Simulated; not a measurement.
# YRh: stress in a strained cell

YRh is deformed so: zz strain of -2 %. What stress and forces result, by LAPW, PAW and all-electron datasets made for the crystal?

Program: an electronic-structure code. Level of theory: DFT PBEsol, scalar-relativistic. These are calculated values, not measurements.

## (1) The starting structure

Symmetry: Pm-3m, No. 221, cubic system. The conventional cell has a = 3.407 Å, b = 3.407 Å, c = 3.407 Å, α = 90.00°, β = 90.00°, γ = 90.00°. Y (site symmetry m-3m) has 8 Rh at 2.95 Å as nearest neighbours. Around Rh (site symmetry m-3m) lie 8 Y at 2.95 Å.

As a file:

```cif
data_structure
_symmetry_space_group_name_H-M 'P 1'
_symmetry_Int_Tables_number 1
_cell_length_a 3.4070
_cell_length_b 3.4070
_cell_length_c 3.4070
_cell_angle_alpha 90.000
_cell_angle_beta 90.000
_cell_angle_gamma 90.000
_cell_volume 39.55
loop_
_atom_site_label
_atom_site_type_symbol
_atom_site_fract_x
_atom_site_fract_y
_atom_site_fract_z
_atom_site_occupancy
Y1 Y 0.50000 0.50000 0.50000 1
Rh1 Rh 0.00000 0.00000 0.00000 1
```

Atoms are numbered in the order of the input: Y1, Rh2.

## (2) After the deformation

Space group Pm-3m before, P4/mmm after.

## (3) Full-potential LAPW

input.yaml

```yaml
crystal:
  lattice:
    - [3.407, 0.0, 0.0]
    - [0.0, 3.407, 0.0]
    - [0.0, 0.0, 3.33886]
  atoms:
    - { symbol: "Y", position: [0.5, 0.5, 0.5] }
    - { symbol: Rh, position: [0.0, 0.0, 0.0] }
kpoints:
  mp_grid: { grid: [11, 11, 11] }
  band_path:
    path:
      - [0.0, 0.0, 0.0]
      - [0.0, 0.5, 0.0]
      - [0.5, 0.5, 0.0]
      - [0.0, 0.0, 0.0]
      - [0.0, 0.0, 0.5]
      - [0.0, 0.5, 0.5]
      - [0.5, 0.5, 0.5]
      - [0.0, 0.0, 0.5]
      - [0.0, 0.5, 0.0]
    npoints: 5
scf:
  occupations: { method: fermi_dirac, width: 0.05 }
hamiltonian:
  xc: pbesol
  pseudopotentials: { kind: all_electron, lapw: { basis_error: 0.001 } }
output:
  forces: true
  stress: true
  eigenvalues: true
```

Started as:

```
$ dft run input.yaml --threads 1 --pin off --max-ram 3072MiB --backend cpu --events-out ev --progress --plain --runs-dir out
```

The log of the run, cut to the lines that bear on the results:

```text
LAPW: plane waves up to 7.449 Å⁻¹, error target 1.0e-3 eV per atom; small_component_spin mean_spin; Y in spheres of 1.415 Å, 27 of its electrons in bands, Dirac shells []; Rh in spheres of 1.516 Å, 17 of its electrons in bands, Dirac shells []
[...]
Pseudopotentials: kind: all_electron
Pseudopotential: Y, LAPW, valence charge 27, Koelling and Harmon's equation, gaussian nucleus
Pseudopotential: Rh, LAPW, valence charge 17, Koelling and Harmon's equation, gaussian nucleus
Functional definition: PBEsol
[...]
Crystal: 2 atoms, lattice volume = 38.756 Å³
Basis set: ecut = 211.39689410174572 eV, 255 PW (Γ), exchange–correlation at level 2
Bands: 27, of which v1, the nominal top of the filled ones, is band 22 counted from 1 (21 counted from 0)
Symmetry: 16 space group operations
Space group: P4/mmm (ITA 123), of the structure as read, at distance tolerance 3.4e-5 Å
k-points: 126 of 1331
[...]
SCF iter   1: F=—  HF=-222191.007770 eV  |F-HF|=—  |Δ(HF+E_count)|=         —  Δρ=2.30e-2  dr2=1.56e-1  ethr=3.53e-4  ⟨swp⟩=2.6  Hψ=23171  notcnv=0
[...]
the basis was enlarged: its passes take 670.1 KiB over the memory plan, 1 of 1 planned eigensolver slots
[...]
SCF iter  10: F=-222190.526836 eV  HF=-222190.526836 eV  |F-HF|=2.78e-8  |Δ(HF+E_count)|=   8.18e-8  Δρ=4.76e-6  dr2=1.05e-8  ethr=9.03e-10  ⟨swp⟩=2.0  Hψ=10241  notcnv=0
[...]
NSCF: frozen V_eff on 41 k-points
SCF converged after 10 iterations
Free energy (F): -222190.526836 eV
[...]
E sigma→0 (E₀):  -222190.524379 eV
Entropy (-TS):   -0.004915 eV (-2.458 meV/atom)
Fermi energy:    17.900512 eV
[...]
--- Forces (eV/Å), atoms counted from 1 ---
  atom   1  Y     -0.00000000     0.00000000     0.00000000
  atom   2  Rh    -0.00000000     0.00000000     0.00000000
[...]
--- Stress (GPa, compression-positive) ---
       -0.788023       0.000000       0.000000
        0.000000      -0.788023       0.000000
        0.000000       0.000000       1.195350
  P = ⅓ Tr σ = -0.1269 GPa (-1.269 kbar)
--- Band table (eV; the first three rows and the last of 126) ---
[...]
```

It took 33 s on 1 thread of Arm Neoverse V2, shared host; peak memory 0.5 GiB.

In short: pressure -0.13 GPa; no gap.

## (4) PAW with frozen cores

input.yaml

```yaml
crystal:
  lattice:
    - [3.407, 0.0, 0.0]
    - [0.0, 3.407, 0.0]
    - [0.0, 0.0, 3.33886]
  atoms:
    - { symbol: "Y", position: [0.5, 0.5, 0.5] }
    - { symbol: Rh, position: [0.0, 0.0, 0.0] }
kpoints:
  mp_grid: { grid: [11, 11, 11] }
scf:
  occupations: { method: fermi_dirac, width: 0.05 }
hamiltonian:
  xc: pbesol
  pseudopotentials: { kind: paw }
output:
  forces: true
  stress: true
  eigenvalues: true
  efg: { contact_densities: true }
```

Started as:

```
$ dft run input.yaml --threads 1 --pin off --max-ram 3072MiB --backend cpu --events-out ev --progress --plain --runs-dir out
```

The log of the run, cut to the lines that bear on the results:

```text
Y, Rh: output.efg is read without spin–orbit coupling, which moves field gradients at and beside such atoms by some per cent and up to a factor of two; PAW files take it under magnetization.noncollinear and magnetization.spin_orbit
[...]
Pseudopotentials: kind: paw
Pseudopotential: Y, paw, valence charge 11, recommended cutoff 420 eV (normal)
Pseudopotential: Rh, paw, valence charge 17, recommended cutoff 420 eV (normal)
[... 1 set-up line as earlier in the session ...]
[...]
Crystal: 2 atoms, lattice volume = 38.756 Å³
Basis set: ecut = 420 eV, 743 PW (Γ), exchange–correlation on 48×48×48 points (8 copies of the dense FFT grid, shifted against one another)
Bands: 18, of which v1, the nominal top of the filled ones, is band 14 counted from 1 (13 counted from 0)
[... 2 set-up lines as earlier in the session ...]
k-points: 126 of 1331
[...]
  atom   1  Y      0.00000000    -0.00000000     0.00000000
  atom   2  Rh    -0.00000000     0.00000000     0.00000000
[...]
--- Stress (GPa, compression-positive) ---
       -0.789170       0.000000       0.000000
        0.000000      -0.789170       0.000000
        0.000000       0.000000       1.195156
  P = ⅓ Tr σ = -0.1277 GPa (-1.277 kbar)
--- PAW observables at the nuclei: V_zz in 10²¹ V/m², potentials from the cell's mean, atoms counted from 1 ---
  atom   1  Y  V_zz =    +1.102551   η = 0.0000   by run symmetry: allowed
            electrostatic potential = -5722.454527 V   contact ρ = 443167.408807 e/Å³
  atom   2  Rh V_zz =    -1.817753   η = 0.0000   by run symmetry: allowed
            electrostatic potential = -7023.581868 V   contact ρ = 788686.621526 e/Å³
--- Band table (eV; the first three rows and the last of 126) ---
  k-point 0: bands = ["-62.0855", "-30.0250", "-30.0250", "-30.0061", "-26.0941", "-5.9387", "-5.9387", "-5.9132", "9.9122", "11.8371", "11.8760", "14.0999", "14.2157", "14.2157", "18.0209", "18.2255", "21.9159", "21.9470"]
[...]
```

It took 5 s on 1 thread of Arm Neoverse V2, shared host; peak memory 0.41 GiB.

Read from it: pressure -0.13 GPa; no gap; Vzz Y1 1.10 (η = 0.00), Rh2 -1.82 (η = 0.00) (10²¹ V/m²).

## (5) Datasets made for this crystal

Changes to input.yaml since step 4:

```diff
@@ -14,3 +14,3 @@
   xc: pbesol
-  pseudopotentials: { kind: paw }
+  pseudopotentials: { kind: all_electron, datasets: crystal }
 output:
```

Started as:

```
$ dft run input.yaml --threads 1 --pin off --max-ram 3072MiB --backend cpu --events-out ev --progress --plain --runs-dir out
```

The log of the run, cut to the lines that bear on the results:

```text
[...]
band count auto-derived: 21 (N_el = 28.0; filled up to band 14; 18 by the electrons, moments and atoms)
Y, Rh: output.efg is read without spin–orbit coupling, which moves field gradients at and beside such atoms by some per cent and up to a factor of two; PAW files take it under magnetization.noncollinear and magnetization.spin_orbit
[...]
[... 1 set-up line as earlier in the session ...]
Pseudopotential: Y, paw, valence charge 11, recommended cutoff 240 eV (normal), Koelling and Harmon's equation, gaussian nucleus
Pseudopotential: Rh, paw, valence charge 17, recommended cutoff 240 eV (normal), Koelling and Harmon's equation, gaussian nucleus
[... 1 set-up line as earlier in the session ...]
[...]
Crystal: 2 atoms, lattice volume = 38.756 Å³
Basis set: ecut = 240 eV, 333 PW (Γ), exchange–correlation on 36×36×36 points (8 copies of the dense FFT grid, shifted against one another)
[...]
  atom   1  Y      0.00000000     0.00000000     0.00000000
  atom   2  Rh    -0.00000000     0.00000000     0.00000000
[...]
--- Stress (GPa, compression-positive) ---
       -0.787875       0.000000       0.000000
        0.000000      -0.787875       0.000000
        0.000000       0.000000       1.195004
  P = ⅓ Tr σ = -0.1269 GPa (-1.269 kbar)
--- PAW observables at the nuclei: V_zz in 10²¹ V/m², potentials from the cell's mean, atoms counted from 1 ---
  atom   1  Y  V_zz =    +1.096964   η = 0.0000   by run symmetry: allowed
            electrostatic potential = -5720.494546 V   contact ρ = 443232.167290 e/Å³
  atom   2  Rh V_zz =    -1.842273   η = 0.0000   by run symmetry: allowed
            electrostatic potential = -7021.738315 V   contact ρ = 788708.649659 e/Å³
--- Band table (eV; the first three rows and the last of 126) ---
  k-point 0: bands = ["-60.0685", "-28.0029", "-28.0029", "-27.9846", "-24.0783", "-3.9221", "-3.9221", "-3.8965", "11.9293", "13.8529", "13.8917", "16.1163", "16.2319", "16.2319", "20.0389", "20.2436", "23.9344", "23.9655", "23.9655"]
[...]
```

Run time: 15 s. Hardware: 1 thread of Arm Neoverse V2, shared host; peak memory 0.55 GiB.

Read from it: pressure -0.13 GPa; no gap; Vzz Y1 1.10 (η = 0.00), Rh2 -1.84 (η = 0.00) (10²¹ V/m²).

## (6) Side by side

Stress (GPa, compression positive):

```tsv
method	xx	yy	zz	yz	xz	xy
LAPW	-0.79	-0.79	1.20	0.00	0.00	0.00
PAW	-0.79	-0.79	1.20	0.00	0.00	0.00
crystal datasets	-0.79	-0.79	1.20	0.00	0.00	0.00
```

| method | pressure (GPa) | Vzz Y1 (10²¹ V/m²) | Vzz Rh2 (10²¹ V/m²) | SCF cycles, all passes |
| --- | --- | --- | --- | --- |
| LAPW | -0.13 | – | – | 10 |
| PAW | -0.13 | 1.10 | -1.82 | 6 |
| crystal datasets | -0.13 | 1.10 | -1.84 | 10 |

## (7) Summary of results

```
                                 quantity                                              value
                                 pressure  LAPW -0.13, PAW -0.13, crystal datasets -0.13 GPa
largest shear or deviatoric stress (LAPW)                                           1.32 GPa
```

The largest part of the stress beyond the pressure is 1.32 GPa in size, in the zz component; the atoms are carried along and not relaxed. No run of the undeformed cell stands beside it, so the pressure holds what the given cell had before the change. PAW: stress within 0.01 GPa of LAPW. Crystal datasets: stress within 0.01 GPa of LAPW.
